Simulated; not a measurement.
# YPb3: response to strain

Aim: deform YPb3 (zz strain of +1 %) and compute stress, forces and field gradients with LAPW, PAW and all-electron datasets made for the crystal.

Method: DFT PBEsol, scalar-relativistic.

### 1 The starting structure

Symmetry: Pm-3m, No. 221, cubic system. Conventional cell: a = 4.823 Å, b = 4.823 Å, c = 4.823 Å, α = 90.00°, β = 90.00°, γ = 90.00°. Y (site symmetry m-3m) has 12 Pb at 3.41 Å in its first shell of neighbours. Pb (site symmetry 4/mmm) is surrounded by 4 Y at 3.41 Å and 8 Pb at 3.41 Å.

Structure file:

```xyz
4
Lattice="4.8230 0.0000 0.0000 0.0000 4.8230 0.0000 0.0000 0.0000 4.8230" Properties=species:S:1:pos:R:3 pbc="T T T"
Y     0.0000    0.0000    0.0000
Pb    0.0000    2.4115    2.4115
Pb    2.4115    0.0000    2.4115
Pb    2.4115    2.4115    0.0000
```

Atoms are numbered in the order of the input: Y1, Pb2, Pb3, Pb4.

### 2 The deformed structure

Space group Pm-3m before, P4/mmm after.

### 3 LAPW, all electrons

input.yaml

```yaml
crystal:
  lattice:
    - [4.823, 0.0, 0.0]
    - [0.0, 4.823, 0.0]
    - [0.0, 0.0, 4.87123]
  atoms:
    - { symbol: "Y", position: [0.0, 0.0, 0.0] }
    - { symbol: Pb, position: [0.0, 0.5, 0.5] }
    - { symbol: Pb, position: [0.5, 0.0, 0.5] }
    - { symbol: Pb, position: [0.5, 0.5, 0.0] }
kpoints:
  mp_grid: { grid: [8, 8, 8] }
  band_path:
    path:
      - [0.0, 0.0, 0.0]
      - [0.0, 0.5, 0.0]
      - [0.5, 0.5, 0.0]
      - [0.0, 0.0, 0.0]
      - [0.0, 0.0, 0.5]
      - [0.0, 0.5, 0.5]
      - [0.5, 0.5, 0.5]
      - [0.0, 0.0, 0.5]
      - [0.0, 0.5, 0.0]
    npoints: 5
scf:
  occupations: { method: fermi_dirac, width: 0.08 }
hamiltonian:
  xc: pbesol
  pseudopotentials: { kind: all_electron, lapw: { basis_error: 0.0005 } }
output:
  forces: true
  stress: true
  eigenvalues: true
```

Started as:

```
dft run input.yaml --threads 1 --pin off --max-ram 4096MiB --backend cpu --events-out ev --progress --plain --runs-dir out
```

The program printed (excerpt; [...] marks lines left out):

```text
LAPW: plane waves up to 6.842 Å⁻¹, error target 5.0e-4 eV per atom; small_component_spin mean_spin; Y in spheres of 1.705 Å, 21 of its electrons in bands, Dirac shells []; Pb in spheres of 1.705 Å, 36 of its electrons in bands, Dirac shells []
[...]
Pseudopotentials: kind: all_electron
Pseudopotential: Y, LAPW, valence charge 21, Koelling and Harmon's equation, gaussian nucleus
Pseudopotential: Pb, LAPW, valence charge 36, Koelling and Harmon's equation, gaussian nucleus
Functional definition: PBEsol
[...]
Crystal: 4 atoms, lattice volume = 113.311 Å³
Basis set: ecut = 178.36690657025434 eV, 619 PW (Γ), exchange–correlation at level 2
Bands: 78, of which v1, the nominal top of the filled ones, is band 65 counted from 1 (64 counted from 0)
Symmetry: 16 space group operations
Space group: P4/mmm (ITA 123), of the structure as read, at distance tolerance 4.8e-5 Å
k-points: 75 of 512
[...]
SCF iter   1: F=—  HF=-1795812.754365 eV  |F-HF|=—  |Δ(HF+E_count)|=         —  Δρ=8.23e-3  dr2=1.29e-1  ethr=9.97e-5  ⟨swp⟩=3.1  Hψ=36371  notcnv=0
[...]
the basis was enlarged: its passes take 217.1 KiB over the memory plan, 1 of 1 planned eigensolver slots
[...]
SCF iter  12: F=-1795812.614198 eV  HF=-1795812.614198 eV  |F-HF|=1.72e-8  |Δ(HF+E_count)|=   7.17e-8  Δρ=2.60e-6  dr2=1.11e-8  ethr=3.67e-11  ⟨swp⟩=2.0  Hψ=17514  notcnv=0
[...]
NSCF: frozen V_eff on 41 k-points
SCF converged after 12 iterations
Free energy (F): -1795812.614198 eV
[...]
E sigma→0 (E₀):  -1795812.591622 eV
Entropy (-TS):   -0.045153 eV (-11.288 meV/atom)
Fermi energy:    16.012484 eV
[...]
--- Forces (eV/Å), atoms counted from 1 ---
  atom   1  Y      0.00000000     0.00000000     0.00000000
  atom   2  Pb     0.00000000    -0.00000000     0.00000000
  atom   3  Pb    -0.00000000    -0.00000000     0.00000000
  atom   4  Pb     0.00000000    -0.00000000     0.00000000
[...]
--- Stress (GPa, compression-positive) ---
       -1.007399       0.000000       0.000000
        0.000000      -1.007399       0.000000
        0.000000       0.000000      -1.114350
  P = ⅓ Tr σ = -1.0430 GPa (-10.430 kbar)
--- Band table (eV; the first three rows and the last of 75) ---
[...]
```

It took 3.4 min on 1 thread of Arm Neoverse V1, shared host; peak memory 0.99 GiB.

In short: pressure -1.04 GPa; no gap.

### 4 PAW with frozen cores

input.yaml

```yaml
crystal:
  lattice:
    - [4.823, 0.0, 0.0]
    - [0.0, 4.823, 0.0]
    - [0.0, 0.0, 4.87123]
  atoms:
    - { symbol: "Y", position: [0.0, 0.0, 0.0] }
    - { symbol: Pb, position: [0.0, 0.5, 0.5] }
    - { symbol: Pb, position: [0.5, 0.0, 0.5] }
    - { symbol: Pb, position: [0.5, 0.5, 0.0] }
kpoints:
  mp_grid: { grid: [8, 8, 8] }
scf:
  occupations: { method: fermi_dirac, width: 0.08 }
hamiltonian:
  xc: pbesol
  pseudopotentials: { kind: paw }
output:
  forces: true
  stress: true
  eigenvalues: true
  efg: { contact_densities: true }
```

Started as:

```
dft run input.yaml --threads 1 --pin off --max-ram 4096MiB --backend cpu --events-out ev --progress --plain --runs-dir out
```

The program printed (excerpt; [...] marks lines left out):

```text
Y, Pb: output.efg is read without spin–orbit coupling, which moves field gradients at and beside such atoms by some per cent and up to a factor of two; PAW files take it under magnetization.noncollinear and magnetization.spin_orbit
[...]
Pseudopotentials: kind: paw
Pseudopotential: Y, paw, valence charge 11, recommended cutoff 420 eV (normal)
Pseudopotential: Pb, paw, valence charge 14, recommended cutoff 420 eV (normal)
Functional definition: PBEsol
[...]
Crystal: 4 atoms, lattice volume = 113.311 Å³
Basis set: ecut = 420 eV, 2189 PW (Γ), exchange–correlation on 72×72×72 points (8 copies of the dense FFT grid, shifted against one another)
Bands: 32, of which v1, the nominal top of the filled ones, is band 27 counted from 1 (26 counted from 0)
Symmetry: 16 space group operations
Space group: P4/mmm (ITA 123), of the structure as read, at distance tolerance 4.8e-5 Å
k-points: 75 of 512
[...]
--- Stress (GPa, compression-positive) ---
       -1.014028       0.000000       0.000000
        0.000000      -1.014028       0.000000
        0.000000       0.000000      -1.121209
  P = ⅓ Tr σ = -1.0498 GPa (-10.498 kbar)
--- PAW observables at the nuclei: V_zz in 10²¹ V/m², potentials from the cell's mean, atoms counted from 1 ---
  atom   1  Y  V_zz =    +0.152825   η = 0.0000   by run symmetry: allowed
            electrostatic potential = -5718.544814 V   contact ρ = 443147.546044 e/Å³
  atom   2  Pb V_zz =   +30.821278   η = 0.0183   by run symmetry: allowed
            electrostatic potential = -17482.564917 V   contact ρ = 16511590.893171 e/Å³
  atom   3  Pb V_zz =   +30.821278   η = 0.0183   by run symmetry: allowed
            electrostatic potential = -17482.564917 V   contact ρ = 16511590.893171 e/Å³
  atom   4  Pb V_zz =   +32.974950   η = 0.0000   by run symmetry: allowed
            electrostatic potential = -17482.567816 V   contact ρ = 16511588.467502 e/Å³
--- Band table (eV; the first three rows and the last of 75) ---
[...]
```

It took 20 s on 1 thread of Arm Neoverse V1, shared host; peak memory 0.55 GiB.

This run gives: pressure -1.05 GPa; no gap; Vzz Y1 0.15 (η = 0.00), Pb2 30.8 (η = 0.02), Pb4 33.0 (η = 0.00) (10²¹ V/m²).

### 5 Datasets made for this crystal

input.yaml: that of step 4 with these lines changed.

```diff
@@ -16,3 +16,3 @@
   xc: pbesol
-  pseudopotentials: { kind: paw }
+  pseudopotentials: { kind: all_electron, datasets: crystal }
 output:
```

Started as:

```
dft run input.yaml --threads 1 --pin off --max-ram 4096MiB --backend cpu --events-out ev --progress --plain --runs-dir out
```

The program printed (excerpt; [...] marks lines left out):

```text
[...]
Y, Pb: output.efg is read without spin–orbit coupling, which moves field gradients at and beside such atoms by some per cent and up to a factor of two; PAW files take it under magnetization.noncollinear and magnetization.spin_orbit
[...]
Pseudopotentials: kind: all_electron
Pseudopotential: Y, paw, valence charge 11, recommended cutoff 260 eV (normal), Koelling and Harmon's equation, gaussian nucleus
Pseudopotential: Pb, paw, valence charge 14, recommended cutoff 260 eV (normal), Koelling and Harmon's equation, gaussian nucleus
Functional definition: PBEsol
[...]
Crystal: 4 atoms, lattice volume = 113.311 Å³
Basis set: ecut = 260 eV, 1045 PW (Γ), exchange–correlation on 54×54×54 points (8 copies of the dense FFT grid, shifted against one another)
Bands: 32, of which v1, the nominal top of the filled ones, is band 27 counted from 1 (26 counted from 0)
[...]
--- Stress (GPa, compression-positive) ---
       -1.008062       0.000000       0.000000
        0.000000      -1.008062       0.000000
        0.000000       0.000000      -1.115029
  P = ⅓ Tr σ = -1.0437 GPa (-10.437 kbar)
--- PAW observables at the nuclei: V_zz in 10²¹ V/m², potentials from the cell's mean, atoms counted from 1 ---
  atom   1  Y  V_zz =    +0.152139   η = 0.0000   by run symmetry: allowed
            electrostatic potential = -5716.677239 V   contact ρ = 443212.385387 e/Å³
  atom   2  Pb V_zz =   +30.931598   η = 0.0183   by run symmetry: allowed
            electrostatic potential = -17479.456414 V   contact ρ = 16500116.417157 e/Å³
  atom   3  Pb V_zz =   +30.931598   η = 0.0183   by run symmetry: allowed
            electrostatic potential = -17479.456415 V   contact ρ = 16500116.417044 e/Å³
  atom   4  Pb V_zz =   +33.079381   η = 0.0000   by run symmetry: allowed
            electrostatic potential = -17479.459734 V   contact ρ = 16500114.005773 e/Å³
--- Band table (eV; the first three rows and the last of 75) ---
[...]
```

Run time: 36 s. Hardware: 1 thread of Arm Neoverse V1, shared host; peak memory 0.78 GiB.

This run gives: pressure -1.04 GPa; no gap; Vzz Y1 0.15 (η = 0.00), Pb2 30.9 (η = 0.02), Pb4 33.1 (η = 0.00) (10²¹ V/m²).

### 6 Side by side

Stress (GPa, compression positive):

```csv
method,xx,yy,zz,yz,xz,xy
LAPW,-1.01,-1.01,-1.11,0.00,0.00,0.00
PAW,-1.01,-1.01,-1.12,0.00,0.00,0.00
crystal datasets,-1.01,-1.01,-1.12,0.00,0.00,0.00
```

```
          method  pressure (GPa)  Vzz Y1 (10²¹ V/m²)  Vzz Pb2 (10²¹ V/m²)  Vzz Pb4 (10²¹ V/m²)  SCF cycles, by the record's count
            LAPW           -1.04                   –                    –                    –                                 12
             PAW           -1.05                0.15                30.82                32.97                                  6
crystal datasets           -1.04                0.15                30.93                33.08                                  9
```

### 7 Results

| quantity | value |
| --- | --- |
| pressure | LAPW -1.04, PAW -1.05, crystal datasets -1.04 GPa |
| largest shear or deviatoric stress (LAPW) | 0.07 GPa |

In words: The largest part of the stress beyond the pressure is 0.07 GPa in size, in the zz component; the atoms are carried along and not relaxed. No run of the undeformed cell stands beside it, so pressure and stress hold what the given cell had before the change, as far as its symmetry allows. PAW: stress within 0.01 GPa of LAPW. Crystal datasets: stress within 0.01 GPa of LAPW. Spin-orbit coupling is left out, though the cell holds Pb; in elements this heavy it can shift bands and gaps by tenths of an eV.
